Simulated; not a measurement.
# Rh: normal modes and further scans, part 2 of 2

Aim: for Rh, get the zone-centre phonons and trace the energy along mode 4.

DFT PBE, scalar-relativistic, plane waves, PAW. The steps go on from the part before.

**8. At x = 0.030 Å**

File input.yaml:

```yaml
crystal:
  lattice:
    - [0.0, -1.90155, -1.90155]
    - [0.0, 1.90155, -1.90155]
    - [3.8031, 0.0, 0.0]
  atoms:
    - { symbol: Rh, position: [0.4921116984, 0.5078883016, 0.5] }
    - { symbol: Rh, position: [0.0078883016, -0.0078883016, 0.0] }
basis:
  ecutwfc: 420
kpoints:
  mp_grid: { grid: [18, 18, 12] }
hamiltonian:
  xc: pbe
scf:
  occupations: { method: gaussian, width: 0.15 }
output:
  forces: true
  stress: true
  eigenvalues: true
  write_density: true
  write_potential: true
  elf: true
  volumetric_format: npy
```

Started as:

```
> dft run input.yaml --threads 2 --pin off --max-ram 5120MiB --backend cpu --events-out ev --progress --plain --runs-dir out
```

What it wrote, cut to the lines that bear on the results:

```text
[...]
SCF converged after 6 iterations
Free energy (F): -12805.770807 eV
[...]
E sigma→0 (E₀):  -12805.756376 eV
Entropy (-TS):   -0.028863 eV (-14.431 meV/atom)
Fermi energy:    22.389655 eV
[...]
--- Forces (eV/Å), atoms counted from 1 ---
  atom   1  Rh     0.00000000    -0.39850701     0.00000000
  atom   2  Rh     0.00000000     0.39850701     0.00000000
[...]
--- Stress (GPa, compression-positive) ---
        6.185544       0.000000       0.000000
        0.000000       6.242650       0.000000
        0.000000       0.000000       5.745682
  P = ⅓ Tr σ = 6.0580 GPa (60.580 kbar)
--- Band table (eV; the first three rows and the last of 637) ---
  k-point 0: bands = ["-56.4948", "-56.3435", "-24.6583", "-24.2323", "-24.2285", "-23.9630", "-23.9617", "-23.9612", "14.4257", "16.0668", "16.4426", "19.2973", "19.2980", "19.3158", "21.3785", "21.4030", "22.9199", "23.3531", "23.3775", "25.6512", "34.6338"]
[...]
```

Wall time 9.5 s (2 threads of Intel Xeon Platinum 8488C (Sapphire Rapids), shared host); peak memory 0.59 GiB.

The maps below are laid out on this run's own conventional cell (a, b, c = 3.803, 3.803, 3.803 Å).

Density in a lattice plane of the grid's cell (edges 3.80 and 3.80 Å, at 0.008 of the third edge), which holds Rh.

Ten even steps from ' ' (0.16 e/Å³) to '@' (14.89 e/Å³):
```
%%%%**==::..                          ..::==**%%
**++==--..                              ..--==++
----::..                                  ..::--
......                                      ....
                                                
                      ......                    
                  ..::------::..                
                ..--==++**++==--..              
              ..::==**%%%%%%**==::..            
              ..::++##@@@@@@##++::..            
              ..::==**%%%%%%**==::..            
                ..--==++**++==--..              
                  ..::------::..                
                      ......                    
                                                
......                                      ....
----::..                                  ..::--
**++==--..                              ..--==++
%%%%**==::..                          ..::==**%%
@@@@##++::..                          ..::++##@@
```
Columns run along the first of these edges and rows up along the second, over one cell in 24 and 20 even steps from the bottom left corner. Atoms in the plane (fractional): Rh at (0.50, 0.50), Rh at (0.00, 0.00).

ELF in the same plane.

Values, 12 rows by 12 columns:
```
0.77 0.73 0.55 0.27 0.21 0.20 0.19 0.20 0.21 0.27 0.55 0.73
0.65 0.55 0.35 0.24 0.24 0.21 0.20 0.21 0.24 0.24 0.35 0.55
0.32 0.27 0.24 0.27 0.24 0.27 0.32 0.27 0.24 0.27 0.24 0.27
0.20 0.21 0.24 0.24 0.35 0.55 0.64 0.55 0.35 0.24 0.24 0.21
0.19 0.20 0.21 0.27 0.55 0.72 0.77 0.72 0.55 0.27 0.21 0.20
0.18 0.19 0.20 0.32 0.64 0.76 0.77 0.76 0.64 0.32 0.20 0.19
0.19 0.20 0.21 0.27 0.55 0.72 0.77 0.72 0.55 0.27 0.21 0.20
0.20 0.21 0.24 0.24 0.35 0.55 0.64 0.55 0.35 0.24 0.24 0.21
0.32 0.27 0.24 0.27 0.24 0.27 0.32 0.27 0.24 0.27 0.24 0.27
0.65 0.55 0.35 0.24 0.24 0.21 0.20 0.21 0.24 0.24 0.35 0.55
0.77 0.73 0.55 0.27 0.21 0.20 0.19 0.20 0.21 0.27 0.55 0.73
0.77 0.77 0.65 0.32 0.20 0.19 0.18 0.19 0.20 0.32 0.65 0.77
```
Columns run along the first of these edges and rows up along the second, over one cell in 12 and 12 even steps from the bottom left corner. Atoms in the plane (fractional): Rh at (0.50, 0.50), Rh at (0.00, 0.00).

Both are smooth fields of the valence electrons: close to the nuclei they are not physical.

**9. x = 0.105 Å**

File input.yaml:

```yaml
crystal:
  lattice:
    - [0.0, -1.90155, -1.90155]
    - [0.0, 1.90155, -1.90155]
    - [3.8031, 0.0, 0.0]
  atoms:
    - { symbol: Rh, position: [0.4723909442, 0.5276090558, 0.5] }
    - { symbol: Rh, position: [0.0276090558, -0.0276090558, 0.0] }
basis:
  ecutwfc: 420
kpoints:
  mp_grid: { grid: [18, 18, 12] }
hamiltonian:
  xc: pbe
scf:
  occupations: { method: gaussian, width: 0.15 }
output:
  forces: true
  stress: true
  eigenvalues: true
```

Started as:

```
> dft run input.yaml --threads 2 --pin off --max-ram 5120MiB --backend cpu --events-out ev --progress --plain --runs-dir out
```

What it wrote, cut to the lines that bear on the results:

```text
[...]
SCF converged after 6 iterations
Free energy (F): -12805.634504 eV
[...]
E sigma→0 (E₀):  -12805.618542 eV
Entropy (-TS):   -0.031924 eV (-15.962 meV/atom)
Fermi energy:    22.421982 eV
[...]
--- Forces (eV/Å), atoms counted from 1 ---
  atom   1  Rh     0.00000000    -1.42968275     0.00000000
  atom   2  Rh     0.00000000     1.42968275     0.00000000
[...]
--- Stress (GPa, compression-positive) ---
       11.515187       0.000000       0.000000
        0.000000      10.657791       0.000000
        0.000000       0.000000       4.714796
  P = ⅓ Tr σ = 8.9626 GPa (89.626 kbar)
--- Band table (eV; the first three rows and the last of 637) ---
  k-point 0: bands = ["-56.4975", "-56.3324", "-24.7118", "-24.2400", "-24.1953", "-23.9573", "-23.9518", "-23.9458", "14.4392", "16.0677", "16.4999", "19.2088", "19.2098", "19.4297", "21.2360", "21.5263", "22.8541", "23.1262", "23.4140", "25.6688", "34.5918"]
[...]
```

It took 5.7 s on 2 threads of Intel Xeon Platinum 8488C (Sapphire Rapids), shared host; peak memory 0.57 GiB.

**10. At x = 0.075 Å**

Edit input.yaml of step 9 so:

```diff
@@ -6,4 +6,4 @@
   atoms:
-    - { symbol: Rh, position: [0.4723909442, 0.5276090558, 0.5] }
-    - { symbol: Rh, position: [0.0276090558, -0.0276090558, 0.0] }
+    - { symbol: Rh, position: [0.4802792459, 0.5197207541, 0.5] }
+    - { symbol: Rh, position: [0.0197207541, -0.0197207541, 0.0] }
 basis:
```

Started as:

```
> dft run input.yaml --threads 2 --pin off --max-ram 5120MiB --backend cpu --events-out ev --progress --plain --runs-dir out
```

What it wrote, cut to the lines that bear on the results:

```text
[...]
SCF converged after 6 iterations
Free energy (F): -12805.707555 eV
[...]
E sigma→0 (E₀):  -12805.692455 eV
Entropy (-TS):   -0.030200 eV (-15.100 meV/atom)
Fermi energy:    22.405134 eV
[...]
--- Forces (eV/Å), atoms counted from 1 ---
  atom   1  Rh     0.00000000    -1.00812351     0.00000000
  atom   2  Rh     0.00000000     1.00812351     0.00000000
[...]
--- Stress (GPa, compression-positive) ---
        8.671983       0.000000       0.000000
        0.000000       8.343429       0.000000
        0.000000       0.000000       5.223211
  P = ⅓ Tr σ = 7.4129 GPa (74.129 kbar)
--- Band table (eV; the first three rows and the last of 637) ---
  k-point 0: bands = ["-56.4958", "-56.3382", "-24.6828", "-24.2357", "-24.2131", "-23.9602", "-23.9571", "-23.9536", "14.4320", "16.0671", "16.4693", "19.2555", "19.2559", "19.3690", "21.3118", "21.4615", "22.8882", "23.2461", "23.3961", "25.6596", "34.6134"]
[...]
```

Wall time 6.1 s (2 threads of Intel Xeon Platinum 8488C (Sapphire Rapids), shared host); peak memory 0.57 GiB.

**11. Point x = 0.045 Å**

Edit input.yaml of step 10 so:

```diff
@@ -6,4 +6,4 @@
   atoms:
-    - { symbol: Rh, position: [0.4802792459, 0.5197207541, 0.5] }
-    - { symbol: Rh, position: [0.0197207541, -0.0197207541, 0.0] }
+    - { symbol: Rh, position: [0.4881675475, 0.5118324525, 0.5] }
+    - { symbol: Rh, position: [0.0118324525, -0.0118324525, 0.0] }
 basis:
```

Started as:

```
> dft run input.yaml --threads 2 --pin off --max-ram 5120MiB --backend cpu --events-out ev --progress --plain --runs-dir out
```

What it wrote, cut to the lines that bear on the results:

```text
Warning: RAYON_NUM_THREADS=2 ignored (pool sized by the plan → 2); use --threads N
[...]
[... 3 set-up lines as earlier in the session ...]
[...]
Crystal: 2 atoms, lattice volume = 27.503 Å³
Basis set: ecut = 420 eV, 537 PW (Γ), exchange–correlation on 36×36×54 points (8 copies of the dense FFT grid, shifted against one another)
Bands: 21, of which v1, the nominal top of the filled ones, is band 17 counted from 1 (16 counted from 0)
[... 2 set-up lines as earlier in the session ...]
k-points: 637 of 3888
[...]
SCF iter   1: F=—  HF=-12805.753810 eV  |F-HF|=—  |Δ(HF+E_count)|=         —  Δρ=3.00e-3  dr2=6.96e-4  ethr=1.77e-3  ⟨swp⟩=4.6  Hψ=50673  notcnv=0
[...]
SCF iter   6: F=-12805.755809 eV  HF=-12805.755809 eV  |F-HF|=1.98e-8  |Δ(HF+E_count)|=   5.27e-8  Δρ=1.14e-5  dr2=2.77e-8  ethr=2.94e-10  ⟨swp⟩=4.2  Hψ=44652  notcnv=0
[...]
SCF converged after 6 iterations
Free energy (F): -12805.755809 eV
[...]
E sigma→0 (E₀):  -12805.741242 eV
Entropy (-TS):   -0.029135 eV (-14.567 meV/atom)
Fermi energy:    22.393419 eV
[...]
--- Forces (eV/Å), atoms counted from 1 ---
  atom   1  Rh     0.00000000    -0.60140587     0.00000000
  atom   2  Rh     0.00000000     0.60140587     0.00000000
[...]
--- Stress (GPa, compression-positive) ---
        6.775735       0.000000       0.000000
        0.000000       6.747245       0.000000
        0.000000       0.000000       5.616815
  P = ⅓ Tr σ = 6.3799 GPa (63.799 kbar)
--- Band table (eV; the first three rows and the last of 637) ---
  k-point 0: bands = ["-56.4949", "-56.3422", "-24.6640", "-24.2331", "-24.2248", "-23.9623", "-23.9606", "-23.9593", "14.4272", "16.0669", "16.4489", "19.2872", "19.2879", "19.3285", "21.3626", "21.4171", "22.9122", "23.3275", "23.3821", "25.6532", "34.6288"]
[...]
```

Wall time 7.4 s (2 threads of Intel Xeon Platinum 8488C (Sapphire Rapids), shared host); peak memory 0.58 GiB.

**12. x = 0.015 Å**

Edit input.yaml of step 11 so:

```diff
@@ -6,4 +6,4 @@
   atoms:
-    - { symbol: Rh, position: [0.4881675475, 0.5118324525, 0.5] }
-    - { symbol: Rh, position: [0.0118324525, -0.0118324525, 0.0] }
+    - { symbol: Rh, position: [0.4960558492, 0.5039441508, 0.5] }
+    - { symbol: Rh, position: [0.0039441508, -0.0039441508, 0.0] }
 basis:
```

Started as:

```
> dft run input.yaml --threads 2 --pin off --max-ram 5120MiB --backend cpu --events-out ev --progress --plain --runs-dir out
```

What it wrote, cut to the lines that bear on the results:

```text
Warning: RAYON_NUM_THREADS=2 ignored (pool sized by the plan → 2); use --threads N
[...]
[... 3 set-up lines as earlier in the session ...]
[...]
Crystal: 2 atoms, lattice volume = 27.503 Å³
Basis set: ecut = 420 eV, 537 PW (Γ), exchange–correlation on 36×36×54 points (8 copies of the dense FFT grid, shifted against one another)
Bands: 21, of which v1, the nominal top of the filled ones, is band 17 counted from 1 (16 counted from 0)
[... 2 set-up lines as earlier in the session ...]
k-points: 637 of 3888
[...]
SCF iter   1: F=—  HF=-12805.777886 eV  |F-HF|=—  |Δ(HF+E_count)|=         —  Δρ=2.81e-3  dr2=6.21e-4  ethr=1.77e-3  ⟨swp⟩=4.6  Hψ=50686  notcnv=0
[...]
SCF iter   6: F=-12805.779742 eV  HF=-12805.779742 eV  |F-HF|=1.95e-8  |Δ(HF+E_count)|=   4.51e-8  Δρ=1.11e-5  dr2=2.69e-8  ethr=2.94e-10  ⟨swp⟩=4.2  Hψ=44284  notcnv=0
[...]
SCF converged after 6 iterations
Free energy (F): -12805.779742 eV
[...]
E sigma→0 (E₀):  -12805.765327 eV
Entropy (-TS):   -0.028829 eV (-14.415 meV/atom)
Fermi energy:    22.387202 eV
[...]
--- Forces (eV/Å), atoms counted from 1 ---
  atom   1  Rh     0.00000000    -0.19769110     0.00000000
  atom   2  Rh     0.00000000     0.19769110     0.00000000
[...]
--- Stress (GPa, compression-positive) ---
        5.835880       0.000000       0.000000
        0.000000       5.943365       0.000000
        0.000000       0.000000       5.820145
  P = ⅓ Tr σ = 5.8665 GPa (58.665 kbar)
--- Band table (eV; the first three rows and the last of 637) ---
  k-point 0: bands = ["-56.4947", "-56.3443", "-24.6549", "-24.2318", "-24.2308", "-23.9634", "-23.9624", "-23.9623", "14.4248", "16.0668", "16.4387", "19.3035", "19.3041", "19.3082", "21.3879", "21.3945", "22.9245", "23.3685", "23.3746", "25.6500", "34.6368"]
[...]
```

Run time: 6.5 s. Hardware: 2 threads of Intel Xeon Platinum 8488C (Sapphire Rapids), shared host; peak memory 0.58 GiB.

**13. Results of the scan**

All points in order; energies are free energies above the reference cell:

```
 x (Å)  ΔE (meV/cell)  force along the mode (eV/Å)  pressure (GPa)
-0.120          194.3                        3.293             9.9
-0.060           48.0                        1.608             6.8
 0.000            0.0                        0.000             5.8
 0.015            3.0                       -0.395             5.9
 0.030           11.9                       -0.797             6.1
 0.045           26.9                       -1.203             6.4
 0.075           75.1                       -2.016             7.4
 0.090          108.5                       -2.434             8.1
 0.105          148.2                       -2.859             9.0
```

Not run, since symmetry makes them alike: 0.120 repeats -0.120, -0.090 repeats 0.090, 0.060 repeats -0.060, -0.030 repeats 0.030. Energy, pressure and gap are the same there.

**14. Results**

What follows sums up all 2 parts.

```
                                                               quantity                 value
                                                                  modes  6 from 0 to 234 cm⁻¹
                   harmonic wavenumber of the mode (frozen normal mode)              186 cm⁻¹
the same from the force at an amplitude of 0.015 Å (frozen normal mode)              187 cm⁻¹
```

**Reading.** Normal modes: the cell is stable against its own zone-centre modes, which says nothing of other wave vectors. Frozen normal mode: the force at the smallest amplitude gives 187 cm⁻¹ against 186 cm⁻¹ from the phonon run, so the curve is close to a parabola there. The undisturbed cell stays the lowest of the sampled points.
